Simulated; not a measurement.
# Ge5I3: a trial structure relaxed, part 2 of 3

The task: take a trial cell of Ge5I3 to zero force and stress.

DFT PBE, scalar-relativistic, plane waves, PAW.

**3. Final relaxation**

input.yaml

```yaml
crystal:
  lattice:
    - [-3.83204791, 3.83204791, 3.83204791]
    - [3.83204791, -3.83204791, 3.83204791]
    - [3.83204791, 3.83204791, -3.83204791]
  atoms:
    - { symbol: Ge, position: [0.0, 0.0, 0.0] }
    - { symbol: Ge, position: [0.0, 0.0, 0.5] }
    - { symbol: Ge, position: [0.0, 0.5, 0.0] }
    - { symbol: Ge, position: [0.5, 0.0, 0.0] }
    - { symbol: Ge, position: [0.5, 0.5, 0.5] }
    - { symbol: I, position: [0.0, 0.5, 0.5] }
    - { symbol: I, position: [0.5, 0.5, 0.0] }
    - { symbol: I, position: [0.5, 0.0, 0.5] }
basis:
  ecutwfc: 420
kpoints:
  mp_grid: { grid: [8, 8, 8] }
hamiltonian:
  xc: pbe
scf:
  occupations: { method: gaussian, width: 0.1 }
output:
  forces: true
  stress: true
  eigenvalues: true
relax:
  adjacent_minimum: "off"
  f_tol: 0.01
  max_steps: 80
  cell: { stress_tol: 0.05 }
```

Command:

```console
> dft run input.yaml --threads 1 --pin off --max-ram 2048MiB --backend cpu --events-out ev --progress --plain --runs-dir out
```

Log:

```text
Warning: RAYON_NUM_THREADS=1 ignored (pool sized by the plan → 1); use --threads N
Engine: dft, aarch64-unknown-linux-gnu
Pseudopotentials: kind: paw
Pseudopotential: Ge, paw, valence charge 14, recommended cutoff 420 eV (normal), Ge.paw
Pseudopotential: I, paw, valence charge 17, recommended cutoff 420 eV (normal), I.paw
Functional definition: PBE
  parameter kappa = 0.804
  parameter beta = 0.06672455060314922
  exchange = pbe_x(kappa = kappa, mu = beta*pi^2/3)
  correlation = pbe_c(beta = beta)
Crystal: 8 atoms, lattice volume = 225.088 Å³
Basis set: ecut = 420 eV, 4417 PW (Γ), exchange–correlation on 90×90×90 points (8 copies of the dense FFT grid, shifted against one another)
Bands: 73, of which v1, the nominal top of the filled ones, is band 61 counted from 1 (60 counted from 0)
Symmetry: 48 space group operations
Space group: Im-3m (ITA 229), of the structure as read, at distance tolerance 6.1e-5 Å
k-points: 29 of 512
Non-local potential: Ge, projectors of the file, l = 0: 2, l = 1: 2, l = 2: 3, l = 3: 1
Non-local potential: I, projectors of the file, l = 0: 2, l = 1: 2, l = 2: 2, l = 3: 2
PAW form: soft (Blöchl's): semilocal exchange-correlation on the pseudo side does not see the compensation charge
PAW one-centre angular grid: Ge, 590 points (default); XC on 64 Gauss nodes
PAW one-centre angular grid: I, 590 points (default); XC on 64 Gauss nodes
Initial density: superposition of atomic densities (neutral atoms: chi_scale 0, normalization atom), corrected by the library's trained network
Initial wavefunctions: pseudopotential atomic-orbital guess
Functional: x = pbe(κ = 0.804, μ = 0.2195149727645171), c = pbe(β = 0.06672455060314922)
SCF iter   1: F=—  HF=-44009.755456 eV  |F-HF|=—  |Δ(HF+E_count)|=         —  Δρ=3.54e-3  dr2=1.20e-1  ethr=1.77e-3  ⟨swp⟩=9.9  Hψ=8801  notcnv=0
preconditioner: auto → Kerker (q_TF=auto, 2.460 Å⁻¹)  [metal: Δε(μ)=0.034 eV  Ē_g=7.885 eV  σ=0.100 eV  W_gap=0.19  n_scr=54 (ndim 8)  ℏωp=15.8 eV  f_vac=0.000  D(μ)=5.41/eV (n_scr^D=42)]
SCF iter   2: F=—  HF=-44009.735648 eV  |F-HF|=—  |Δ(HF+E_count)|=   1.98e-2  Δρ=2.01e-3  dr2=4.07e-2  ethr=9.88e-5  ⟨swp⟩=1.2  Hψ=2441  notcnv=0
SCF iter   3: F=—  HF=-44009.728220 eV  |F-HF|=—  |Δ(HF+E_count)|=   7.43e-3  Δρ=6.73e-4  dr2=1.09e-3  ethr=3.36e-5  ⟨swp⟩=2.0  Hψ=2802  notcnv=0
SCF iter   4: F=—  HF=-44009.727498 eV  |F-HF|=—  |Δ(HF+E_count)|=   7.22e-4  Δρ=3.12e-4  dr2=4.06e-4  ethr=9.01e-7  ⟨swp⟩=3.0  Hψ=4503  notcnv=0
SCF iter   5: F=—  HF=-44009.727511 eV  |F-HF|=—  |Δ(HF+E_count)|=   1.35e-5  Δρ=1.54e-4  dr2=1.49e-4  ethr=3.35e-7  ⟨swp⟩=2.0  Hψ=3800  notcnv=0
SCF iter   6: F=—  HF=-44009.727469 eV  |F-HF|=—  |Δ(HF+E_count)|=   4.24e-5  Δρ=7.70e-5  dr2=2.53e-5  ethr=1.23e-7  ⟨swp⟩=2.0  Hψ=2810  notcnv=0
SCF iter   7: F=—  HF=-44009.727418 eV  |F-HF|=—  |Δ(HF+E_count)|=   5.10e-5  Δρ=1.85e-5  dr2=1.00e-6  ethr=2.09e-8  ⟨swp⟩=2.0  Hψ=3805  notcnv=0  defer=3
SCF iter   8: F=—  HF=-44009.727418 eV  |F-HF|=—  |Δ(HF+E_count)|=   1.78e-7  Δρ=1.33e-5  dr2=5.43e-7  ethr=8.29e-10  ⟨swp⟩=2.0  Hψ=3372  notcnv=0  defer=3
SCF iter   9: F=-44009.727418 eV  HF=-44009.727418 eV  |F-HF|=1.59e-9  |Δ(HF+E_count)|=   2.30e-7  Δρ=2.96e-6  dr2=2.22e-8  ethr=8.26e-11  ⟨swp⟩=9.5  Hψ=11494  notcnv=0
SCF 1 converged in 9 iterations: F = -44009.727418 eV  dr2 = 2.22e-8
relax step   1: F+E_penalty+E_count = -44009.72741797 eV  Δ(F+E_penalty+E_count) = +0.000e0 eV  max|allowed force component| = 2.110e-29 eV/Å  Δτ_max = 0.0000 Å  P = -3.070 GPa  Ω = 225.088 Å³  (9 SCF iters, dr2 threshold 1.00e-7 eV, accepted)
Crystal: 8 atoms, lattice volume = 206.900 Å³
Basis set: ecut = 420 eV, 4093 PW (Γ), exchange–correlation on 90×90×90 points (8 copies of the dense FFT grid, shifted against one another)
Initial density: handed on by an earlier stage of this run
Initial wavefunctions: those handed on with the density
iter 1 solved again at ethr=1.42e-4 eV; its pass at ethr=3.10e-3 eV (dr2=1.72e-1 eV) is discarded
SCF iter   1: F=—  HF=-44009.990041 eV  |F-HF|=—  |Δ(HF+E_count)|=         —  Δρ=4.57e-3  dr2=1.71e-1  ethr=1.42e-4  ⟨swp⟩=1.9  Hψ=10334  notcnv=0
preconditioner: auto → Kerker (q_TF=auto, 2.495 Å⁻¹)  [metal: Δε(μ)=0.025 eV  Ē_g=8.162 eV  σ=0.100 eV  W_gap=0.14  n_scr=54 (ndim 8)  ℏωp=16.5 eV  f_vac=0.000  D(μ)=4.82/eV (n_scr^D=18)]
SCF iter   2: F=—  HF=-44009.958859 eV  |F-HF|=—  |Δ(HF+E_count)|=   3.12e-2  Δρ=2.80e-3  dr2=7.00e-2  ethr=1.41e-4  ⟨swp⟩=1.4  Hψ=2130  notcnv=0
SCF iter   3: F=—  HF=-44009.939759 eV  |F-HF|=—  |Δ(HF+E_count)|=   1.91e-2  Δρ=7.90e-4  dr2=2.05e-3  ethr=5.78e-5  ⟨swp⟩=2.0  Hψ=2871  notcnv=0
SCF iter   4: F=—  HF=-44009.939410 eV  |F-HF|=—  |Δ(HF+E_count)|=   3.49e-4  Δρ=4.28e-4  dr2=6.12e-4  ethr=1.70e-6  ⟨swp⟩=2.0  Hψ=3585  notcnv=0
SCF iter   5: F=—  HF=-44009.939321 eV  |F-HF|=—  |Δ(HF+E_count)|=   8.85e-5  Δρ=1.39e-4  dr2=9.29e-5  ethr=5.06e-7  ⟨swp⟩=2.3  Hψ=3291  notcnv=0
SCF iter   6: F=—  HF=-44009.939304 eV  |F-HF|=—  |Δ(HF+E_count)|=   1.75e-5  Δρ=4.11e-5  dr2=6.31e-6  ethr=7.68e-8  ⟨swp⟩=2.0  Hψ=2835  notcnv=0
SCF iter   7: F=—  HF=-44009.939304 eV  |F-HF|=—  |Δ(HF+E_count)|=   2.92e-7  Δρ=2.09e-5  dr2=1.05e-6  ethr=5.22e-9  ⟨swp⟩=2.0  Hψ=3421  notcnv=0
SCF iter   8: F=-44009.939304 eV  HF=-44009.939304 eV  |F-HF|=5.22e-8  |Δ(HF+E_count)|=   5.03e-7  Δρ=8.05e-6  dr2=1.92e-7  ethr=6.61e-10  ⟨swp⟩=7.9  Hψ=9006  notcnv=0
SCF 2 converged in 8 iterations: F = -44009.939304 eV  dr2 = 1.92e-7
relax step   2: F+E_penalty+E_count = -44009.93930375 eV  Δ(F+E_penalty+E_count) = -2.119e-1 eV  max|allowed force component| = 2.197e-29 eV/Å  Δτ_max = 0.0000 Å  P = -0.387 GPa  Ω = 206.900 Å³  energy of the carried Pulay correction = +2.531e-3 eV  (8 SCF iters, dr2 threshold 8.00e-7 eV, accepted)
Crystal: 8 atoms, lattice volume = 204.515 Å³
Basis set: ecut = 420 eV, 3997 PW (Γ), exchange–correlation on 90×90×90 points (8 copies of the dense FFT grid, shifted against one another)
iter 1 solved again at ethr=2.54e-6 eV; its pass at ethr=3.10e-3 eV (dr2=3.07e-3 eV) is discarded
SCF iter   1: F=—  HF=-44009.943018 eV  |F-HF|=—  |Δ(HF+E_count)|=         —  Δρ=6.37e-4  dr2=3.24e-3  ethr=2.54e-6  ⟨swp⟩=2.3  Hψ=9456  notcnv=0
preconditioner: auto → Kerker (q_TF=auto, 2.500 Å⁻¹)  [metal: Δε(μ)=0.072 eV  Ē_g=8.261 eV  σ=0.100 eV  W_gap=0.37  n_scr=54 (ndim 8)  ℏωp=16.6 eV  f_vac=0.000  D(μ)=4.70/eV (n_scr^D=18)]
SCF iter   2: F=—  HF=-44009.942421 eV  |F-HF|=—  |Δ(HF+E_count)|=   5.98e-4  Δρ=3.97e-4  dr2=1.37e-3  ethr=2.54e-6  ⟨swp⟩=1.0  Hψ=2117  notcnv=0
SCF iter   3: F=—  HF=-44009.942051 eV  |F-HF|=—  |Δ(HF+E_count)|=   3.69e-4  Δρ=1.14e-4  dr2=3.73e-5  ethr=1.13e-6  ⟨swp⟩=2.0  Hψ=2570  notcnv=0
SCF iter   4: F=—  HF=-44009.942003 eV  |F-HF|=—  |Δ(HF+E_count)|=   4.83e-5  Δρ=6.09e-5  dr2=1.19e-5  ethr=3.08e-8  ⟨swp⟩=2.0  Hψ=3448  notcnv=0
SCF iter   5: F=—  HF=-44009.942002 eV  |F-HF|=—  |Δ(HF+E_count)|=   8.39e-7  Δρ=2.18e-5  dr2=2.34e-6  ethr=9.83e-9  ⟨swp⟩=2.4  Hψ=3070  notcnv=0
SCF iter   6: F=-44009.942001 eV  HF=-44009.942002 eV  |F-HF|=2.01e-7  |Δ(HF+E_count)|=   4.66e-7  Δρ=7.35e-6  dr2=2.31e-7  ethr=3.10e-10  ⟨swp⟩=5.0  Hψ=9569  notcnv=0
SCF 3 converged in 6 iterations: F = -44009.942001 eV  dr2 = 2.31e-7
relax step   3: F+E_penalty+E_count = -44009.94200142 eV  Δ(F+E_penalty+E_count) = -2.698e-3 eV  max|allowed force component| = 2.617e-29 eV/Å  Δτ_max = 0.0000 Å  P = +0.076 GPa  Ω = 204.515 Å³  energy of the carried Pulay correction = +2.879e-3 eV  (6 SCF iters, dr2 threshold 3.75e-7 eV, accepted)
Crystal: 8 atoms, lattice volume = 204.904 Å³
iter 1 solved again at ethr=6.16e-8 eV; its pass at ethr=3.10e-3 eV (dr2=7.45e-5 eV) is discarded
SCF iter   1: F=—  HF=-44009.942102 eV  |F-HF|=—  |Δ(HF+E_count)|=         —  Δρ=1.02e-4  dr2=8.19e-5  ethr=6.16e-8  ⟨swp⟩=2.4  Hψ=9304  notcnv=0
preconditioner: auto → Kerker (q_TF=auto, 2.499 Å⁻¹)  [metal: Δε(μ)=0.077 eV  Ē_g=8.263 eV  σ=0.100 eV  W_gap=0.40  n_scr=54 (ndim 8)  ℏωp=16.6 eV  f_vac=0.000  D(μ)=4.70/eV (n_scr^D=18)]
SCF iter   2: F=—  HF=-44009.942101 eV  |F-HF|=—  |Δ(HF+E_count)|=   4.18e-7  Δρ=6.22e-5  dr2=3.27e-5  ethr=6.16e-8  ⟨swp⟩=1.0  Hψ=2117  notcnv=0
SCF iter   3: F=—  HF=-44009.942081 eV  |F-HF|=—  |Δ(HF+E_count)|=   2.03e-5  Δρ=2.19e-5  dr2=1.48e-6  ethr=2.71e-8  ⟨swp⟩=2.0  Hψ=2863  notcnv=0
SCF iter   4: F=—  HF=-44009.942036 eV  |F-HF|=—  |Δ(HF+E_count)|=   4.48e-5  Δρ=1.02e-5  dr2=3.31e-7  ethr=1.22e-9  ⟨swp⟩=2.0  Hψ=3445  notcnv=0
SCF iter   5: F=—  HF=-44009.942036 eV  |F-HF|=—  |Δ(HF+E_count)|=   6.07e-9  Δρ=3.07e-6  dr2=3.68e-8  ethr=2.73e-10  ⟨swp⟩=2.4  Hψ=3438  notcnv=0
SCF iter   6: F=-44009.942036 eV  HF=-44009.942036 eV  |F-HF|=7.79e-10  |Δ(HF+E_count)|=   3.98e-9  Δρ=8.96e-7  dr2=2.53e-9  ethr=1.21e-11  ⟨swp⟩=5.4  Hψ=8023  notcnv=0
SCF 4 converged in 6 iterations: F = -44009.942036 eV  dr2 = 2.53e-9
relax step   4: F+E_penalty+E_count = -44009.94203597 eV  Δ(F+E_penalty+E_count) = -3.455e-5 eV  max|allowed force component| = 9.059e-29 eV/Å  Δτ_max = 0.0000 Å  P = -0.001 GPa  Ω = 204.904 Å³  energy of the carried Pulay correction = +2.822e-3 eV  (6 SCF iters, dr2 threshold 1.46e-8 eV, accepted)
Initial wavefunctions: pseudopotential atomic-orbital guess (no wavefunctions were taken with the density)
iter 1 solved again at ethr=1.04e-7 eV; its pass at ethr=3.10e-3 eV (dr2=1.26e-4 eV) is discarded
SCF iter   1: F=—  HF=-44009.938897 eV  |F-HF|=—  |Δ(HF+E_count)|=         —  Δρ=5.88e-5  dr2=1.34e-6  ethr=1.04e-7  ⟨swp⟩=3.5  Hψ=14672  notcnv=0
preconditioner: auto → Kerker (q_TF=auto, 2.499 Å⁻¹)  [metal: Δε(μ)=0.077 eV  Ē_g=8.262 eV  σ=0.100 eV  W_gap=0.39  n_scr=54 (ndim 8)  ℏωp=16.6 eV  f_vac=0.000  D(μ)=4.70/eV (n_scr^D=18)]
SCF iter   2: F=—  HF=-44009.938945 eV  |F-HF|=—  |Δ(HF+E_count)|=   4.78e-5  Δρ=4.51e-5  dr2=1.63e-6  ethr=1.10e-9  ⟨swp⟩=2.0  Hψ=3880  notcnv=0
SCF iter   3: F=—  HF=-44009.938946 eV  |F-HF|=—  |Δ(HF+E_count)|=   6.74e-7  Δρ=1.75e-5  dr2=2.90e-7  ethr=1.10e-9  ⟨swp⟩=3.0  Hψ=3961  notcnv=0
SCF iter   4: F=—  HF=-44009.938945 eV  |F-HF|=—  |Δ(HF+E_count)|=   6.58e-8  Δρ=2.72e-6  dr2=1.47e-8  ethr=2.40e-10  ⟨swp⟩=2.9  Hψ=3527  notcnv=0
SCF iter   5: F=—  HF=-44009.938945 eV  |F-HF|=—  |Δ(HF+E_count)|=  6.48e-10  Δρ=6.41e-7  dr2=1.16e-9  ethr=1.22e-11  ⟨swp⟩=2.0  Hψ=3446  notcnv=0
SCF iter   6: F=-44009.938945 eV  HF=-44009.938945 eV  |F-HF|=2.91e-11  |Δ(HF+E_count)|=  1.75e-10  Δρ=1.39e-7  dr2=6.65e-11  ethr=1.00e-12  ⟨swp⟩=5.4  Hψ=10154  notcnv=0
SCF 5 converged in 6 iterations: F = -44009.938945 eV  dr2 = 6.65e-11
relax step   5: F+E_penalty+E_count = -44009.93894545 eV  Δ(F+E_penalty+E_count) = +3.091e-3 eV  max|allowed force component| = 9.453e-29 eV/Å  Δτ_max = 0.0000 Å  P = +0.002 GPa  Ω = 204.904 Å³  stress off target by 2.26e-3 GPa  SCF on the basis re-selected at this cell (its energy is not comparable with the rows above)  (6 SCF iters)
basis re-selected at this cell: Δ(F+E_penalty+E_count) = +3.091e-3 eV, ΔP = +0.003 GPa vs the last step (what re-selecting the basis moved, of the pressure what is left beyond the Pulay correction that the steps carried, after the strain that the cell walked since its last selection, with what the two solves' SCF thresholds leave and, on support functions, any second-order correction that the steps lacked; it is no measure of the basis error at this ecutwfc). This SCF's stress stands 2.26e-3 GPa from its target on what of the cell is left free (relax.cell.stress_tol is 5.00e-2 GPa) and its largest allowed force component is 9.45e-29 eV/Å (relax.f_tol is 1.00e-2 eV/Å): within both
SCF converged after 6 iterations
Free energy (F): -44009.938945 eV
Harris-Foulkes:  -44009.938945 eV  (|F-HF|=2.91e-11)
Internal energy: -44009.915461 eV  (E = F + TS)
E sigma→0 (E₀):  -44009.927203 eV
Entropy (-TS):   -0.023485 eV (-2.936 meV/atom)
Fermi energy:    9.843425 eV
--- Per-component energies (eV) ---
  E_band       = -1697.682967
  E_kinetic    = 1109.622725
  E_local      = -16190.266286  (includes V_loc(G=0)·N_el)
  E_nonlocal   = 1790.933602
  E_hartree    = 7525.854291
  E_xc         = -758.560079
  E_vxc        = -703.130588  (∫ρ·V_xc dr)
  E_paw        = -24516.516088  (= ΣΔE_a)
  E_vpaw       = -2756.553038  (= ΣTr[D̂ρ^β])
  E_aug_tail   = 0.001326  (compensation charges beyond the density's cutoff)
  E_ewald      = -12970.984951
  E_smearing   = -0.023485  (= −TS)
  E_closure    = 0.000000  (closes the sum)
  Σ components = -44009.938945   (vs F -44009.938945, Δ=0.00e0)
--- Forces (eV/Å), atoms counted from 1 ---
  atom   1  Ge    -0.00000000     0.00000000    -0.00000000
  atom   2  Ge     0.00000000    -0.00000000    -0.00000000
  atom   3  Ge     0.00000000    -0.00000000     0.00000000
  atom   4  Ge     0.00000000    -0.00000000    -0.00000000
  atom   5  Ge     0.00000000    -0.00000000     0.00000000
  atom   6  I     -0.00000000    -0.00000000    -0.00000000
  atom   7  I      0.00000000    -0.00000000     0.00000000
  atom   8  I      0.00000000     0.00000000     0.00000000
  max |Σ_I F_I| component: 6.22e-28 eV/Å
--- Stress (GPa, compression-positive) ---
        0.002260      -0.000000       0.000000
        0.000000       0.002260      -0.000000
       -0.000000       0.000000       0.002260
  P = ⅓ Tr σ = 0.0023 GPa (0.023 kbar)
--- Band table (eV; the first three rows and the last of 29) ---
  k-point 0: bands = ["-36.3665", "-36.3665", "-36.3616", "-36.3616", "-36.3616", "-36.3616", "-36.3569", "-36.3563", "-36.3563", "-36.3563", "-36.3563", "-36.3563", "-36.3563", "-36.3552", "-36.3552", "-15.4886", "-15.4886", "-15.4817", "-15.4817", "-15.4817", "-15.4796", "-15.4796", "-15.4796", "-15.4150", "-15.4150", "-15.4086", "-15.4086", "-15.4086", "-15.4020", "-15.4020", "-15.4020", "-15.3880", "-15.3835", "-15.3835", "-15.3835", "-14.8689", "-14.8689", "-14.8678", "-14.8678", "-14.8678", "-5.0097", "-3.6484", "-3.6484", "0.9974", "1.9545", "1.9545", "1.9545", "3.4734", "3.4734", "3.4734", "3.8834", "4.3241", "4.3241", "4.3241", "7.0302", "7.0302", "7.0302", "9.6963", "9.6963", "9.6963", "12.1872", "12.1872", "12.5308", "12.5601", "12.5601", "12.5601", "13.1162", "13.1162", "13.2390", "13.2390", "13.2390", "14.9842", "14.9842"]
  k-point 1: bands = ["-36.3665", "-36.3663", "-36.3617", "-36.3616", "-36.3616", "-36.3616", "-36.3568", "-36.3563", "-36.3563", "-36.3563", "-36.3563", "-36.3563", "-36.3563", "-36.3552", "-36.3552", "-15.4883", "-15.4882", "-15.4820", "-15.4817", "-15.4817", "-15.4800", "-15.4797", "-15.4797", "-15.4147", "-15.4145", "-15.4088", "-15.4085", "-15.4084", "-15.4025", "-15.4022", "-15.4022", "-15.3878", "-15.3836", "-15.3835", "-15.3834", "-14.8689", "-14.8689", "-14.8680", "-14.8679", "-14.8678", "-4.9628", "-3.6945", "-3.6603", "0.9135", "1.7141", "1.7999", "1.8664", "3.5808", "3.6668", "3.7577", "3.8128", "4.4231", "4.5372", "4.7047", "6.8390", "7.0826", "7.2047", "9.3737", "9.6162", "9.6515", "11.6759", "11.9230", "12.1925", "12.2842", "12.3844", "12.4038", "12.7101", "13.0224", "13.0367", "13.3551", "13.6446", "14.3530", "14.7074"]
  k-point 2: bands = ["-36.3664", "-36.3658", "-36.3622", "-36.3616", "-36.3616", "-36.3616", "-36.3567", "-36.3563", "-36.3563", "-36.3563", "-36.3563", "-36.3563", "-36.3563", "-36.3554", "-36.3552", "-15.4875", "-15.4872", "-15.4826", "-15.4815", "-15.4815", "-15.4809", "-15.4799", "-15.4799", "-15.4139", "-15.4131", "-15.4094", "-15.4080", "-15.4079", "-15.4039", "-15.4028", "-15.4027", "-15.3871", "-15.3840", "-15.3836", "-15.3830", "-14.8689", "-14.8689", "-14.8685", "-14.8682", "-14.8679", "-4.8290", "-3.8278", "-3.6884", "0.6601", "1.4776", "1.5364", "1.6894", "3.2631", "3.8767", "4.3849", "4.4026", "4.7043", "5.0642", "5.6479", "6.3969", "7.2205", "7.4563", "8.5656", "9.4989", "9.5018", "10.5087", "10.9948", "11.5395", "11.7943", "12.0579", "12.0923", "12.3105", "12.7819", "13.0238", "13.1080", "13.9300", "14.2152", "14.5650"]
  k-point 28: bands = ["-36.3678", "-36.3635", "-36.3635", "-36.3616", "-36.3616", "-36.3616", "-36.3564", "-36.3564", "-36.3564", "-36.3562", "-36.3562", "-36.3562", "-36.3560", "-36.3560", "-36.3549", "-15.4852", "-15.4852", "-15.4852", "-15.4835", "-15.4835", "-15.4835", "-15.4775", "-15.4775", "-15.4127", "-15.4127", "-15.4127", "-15.4069", "-15.4069", "-15.4069", "-15.4010", "-15.4010", "-15.3848", "-15.3848", "-15.3848", "-15.3803", "-14.8692", "-14.8692", "-14.8692", "-14.8691", "-14.8691", "-4.3237", "-4.3237", "-3.4941", "0.2415", "0.2415", "0.2415", "1.7572", "2.9145", "5.5290", "5.5290", "5.5290", "7.7190", "7.7190", "7.7190", "7.8054", "7.8054", "7.8054", "7.8978", "7.8978", "7.8978", "9.1362", "9.1362", "10.2891", "11.0262", "11.0262", "11.0262", "11.1300", "11.1300", "11.1300", "11.4270", "11.4270", "11.4270", "14.9031"]
--- Relaxed structure (4 steps of the walk, 4 accepted, 1 SCFs on fresh bases) ---
  F+E_penalty+E_count = -44009.93894545 eV   max|allowed force component| = 9.453e-29 eV/Å   (the final SCF, on the basis selected at the relaxed cell)
  cell:  # Å, volume = 204.9042 Å³
    - [-3.7139010025157884, 3.7139010025157884, 3.7139010025157884]
    - [3.7139010025157884, -3.7139010025157884, 3.7139010025157884]
    - [3.7139010025157884, 3.7139010025157884, -3.7139010025157884]
  atoms:
    - { symbol: Ge, position: [-1.1738436352185702e-36, 2.9162038741375813e-36, 2.0695640395698295e-36] }
    - { symbol: Ge, position: [0.0, 0.0, 0.49999999999999994] }
    - { symbol: Ge, position: [0.0, 0.49999999999999994, 0.0] }
    - { symbol: Ge, position: [0.49999999999999994, 0.0, 0.0] }
    - { symbol: Ge, position: [0.49999999999999994, 0.49999999999999994, 0.49999999999999994] }
    - { symbol: I, position: [-3.215198876492749e-34, 0.49999999999999994, 0.49999999999999994] }
    - { symbol: I, position: [0.49999999999999994, 0.49999999999999994, -1.0068565363508513e-34] }
    - { symbol: I, position: [0.49999999999999994, -1.9334089787580798e-34, 0.49999999999999994] }
```

Wall time 5.2 min (1 thread of Arm Neoverse N1, shared host); peak memory 0.68 GiB.

Relaxation path:

| step | energy from step 1 (eV/cell) | largest force component (eV/Å) | pressure (GPa) | volume (Å³) |
| --- | --- | --- | --- | --- |
| 1 | 0.0000 | 0.0000 | -3.07 | 225.09 |
| 2 | -0.2119 | 0.0000 | -0.39 | 206.90 |
| 3 | -0.2146 | 0.0000 | 0.08 | 204.52 |
| 4 | -0.2146 | 0.0000 | 0.00 | 204.90 |
| 5 | -0.2115 | 0.0000 | 0.00 | 204.90 |

Step 1 is the start. Step 5 repeats the geometry before it on a plane-wave basis chosen anew for that cell, so its energy need not be comparable with the rows above.

Lengths and angles in the start's conventional setting:

|  | before | after | change |
| --- | --- | --- | --- |
| a (Å) | 7.664 | 7.428 | -3.1 % |
| b (Å) | 7.664 | 7.428 | -3.1 % |
| c (Å) | 7.664 | 7.428 | -3.1 % |
| volume (Å³/atom) | 28.14 | 25.61 | -9.0 % |
| shortest distance (Å) | 3.319 | 3.216 | -3.1 % |
| space group (0.01 Å) | Im-3m | Im-3m | same |

Forces and stress were held to the start's 48 operations: a distortion of lower symmetry was not tested.

(Continued in part 3 of 3.)
